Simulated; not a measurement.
**GaP: a line through an energy map**

An exercise on one series of results from a longer session: the logs are not shown, and one member is left open.

Method: DFT PBEsol, scalar-relativistic, plane waves, PAW.

19 further runs of the same task are left out: 19 set aside as unsound or not needed.

**The system as given**

The structure is hexagonal, space group P6_3mc (No. 186). The conventional cell has a = 3.833 Å, b = 3.833 Å, c = 6.319 Å, α = 90.00°, β = 90.00°, γ = 120.00°. Around Ga (site symmetry 3m) lie 4 P at 2.35 to 2.36 Å. Around P (site symmetry 3m) lie 4 Ga at 2.35 to 2.36 Å.

Structure file:

```cif
data_structure
_symmetry_space_group_name_H-M 'P 1'
_symmetry_Int_Tables_number 1
_cell_length_a 3.8331
_cell_length_b 3.8331
_cell_length_c 6.3188
_cell_angle_alpha 90.000
_cell_angle_beta 90.000
_cell_angle_gamma 120.000
_cell_volume 80.40
loop_
_atom_site_label
_atom_site_type_symbol
_atom_site_fract_x
_atom_site_fract_y
_atom_site_fract_z
_atom_site_occupancy
Ga1 Ga 0.66667 0.33333 0.50006 1
Ga2 Ga 0.33333 0.66667 0.00006 1
P1 P 0.66667 0.33333 0.87394 1
P2 P 0.33333 0.66667 0.37394 1
```

It goes back to an entry of the Materials Project, which need not be the stable form.

This cell was relaxed beforehand with the same method: volume 20.10 Å³/atom, gap on the mesh 1.29 eV.

**What is varied**

Atoms count from 1 in the order of the input.

The energy is mapped over a free internal coordinate and the cell.

First coordinate, shift of Ga1 along [0 0 1], its symmetry partners moved as symmetry demands (measured in the relaxed cell): 7 values from −0.282 Å. Second coordinate, volume per atom at fixed shape: 7 values from 17.29 to 22.91 Å³.

Nothing else is relaxed (all other coordinates fixed). Energies count from the relaxed crystal. Points are written as (first, second).

The first run:

Input file input.yaml:

```yaml
crystal:
  lattice:
    - [3.6452116017, 0.0, 0.0]
    - [-1.8226058008, 3.1568458493, 0.0]
    - [0.0, 0.0, 6.0090179861]
  atoms:
    - { symbol: Ga, position: [0.6666666667, 0.3333333333, 0.4851842937] }
    - { symbol: Ga, position: [0.3333333333, 0.6666666667, -0.0148157063] }
    - { symbol: P, position: [0.6666666667, 0.3333333333, 0.8739394569] }
    - { symbol: P, position: [0.3333333333, 0.6666666667, 0.3739394569] }
basis:
  ecutwfc: 420
kpoints:
  mp_grid: { grid: [9, 9, 4] }
hamiltonian:
  xc: pbesol
  pseudopotentials: { kind: paw, paw: { folder: soft_1 } }
scf:
  occupations: { method: gaussian, width: 0.05 }
output:
  forces: true
  stress: true
  eigenvalues: true
```

The run is started by

```console
$ dft run input.yaml --threads 1 --pin off --max-ram 2048MiB --backend cpu --events-out ev --progress --plain --runs-dir out
```

Among the steps run: The run at (−0.094 Å, 17.29 Å³); Point (−0.094 Å, 19.16 Å³); The run at (−0.094 Å, 21.04 Å³); Point (−0.094 Å, 21.98 Å³); The run at (−0.094 Å, 22.91 Å³).

One of the session's tables, all rows but one given; the rest of the session is left out.

```
volume per atom at fixed shape (Å³)  energy (meV/atom)  slope (meV/atom per Å³)  pressure (GPa)  band gap on the k-mesh (eV)  largest force on an atom (eV/Å)
                              17.29                165                     −115            18.4                         0.99                             1.13
                              18.23                  ?                        ?               ?                            ?                                ?
                              19.16                 35                      −31             5.0                         1.12                             0.88
                              20.10                 20                       −3             0.4                         0.98                             0.79
                              21.04                 28                       20            −3.1                         0.84                             0.70
                              21.98                 55                       37            −5.9                         0.72                             0.63
                              22.91                 95                       50            −8.0                         0.60                             0.56
```

Estimate the missing values for volume per atom at fixed shape (Å³) = 18.23.

Worked estimate for «energy (meV/atom)». A straight line through the neighbours (17.29, 165) and (19.16, 35) gives 165 + (35 − 165) × (18.23 − 17.29) / (19.16 − 17.29) = 100; a parabola fitted to 3 rows on both sides gives 83.

The run gave: energy (meV/atom): 80; slope (meV/atom per Å³): −68; pressure (GPa): 10.8; band gap on the k-mesh (eV): 1.07; largest force on an atom (eV/Å): 1.00. In «energy (meV/atom)» the line misses by +20 and the parabola by +3.

Energies count from the relaxed crystal. Rows without a step come from runs not printed here or follow by symmetry. Slopes come from the forces (and the stress, where the cell changes), not from differences of energies.

Caveats from the session: A rigid map gives upper bounds: relaxing the other coordinates can only lower a point. Warnings in the runs' records: pseudo functional mismatch.

Time and hardware: 7 timed runs behind this (inputs of 4 atoms) took 13 s to 11 min of wall time each (median 13 s), on one thread of Arm Neoverse N1. Of these: PBEsol single point (5 runs), 13 to 17 s each; PBEsol cell relaxation, 58 s. The times give a sense of scale, and aren't a controlled comparison. The hosts were shared, and the program was a development build.
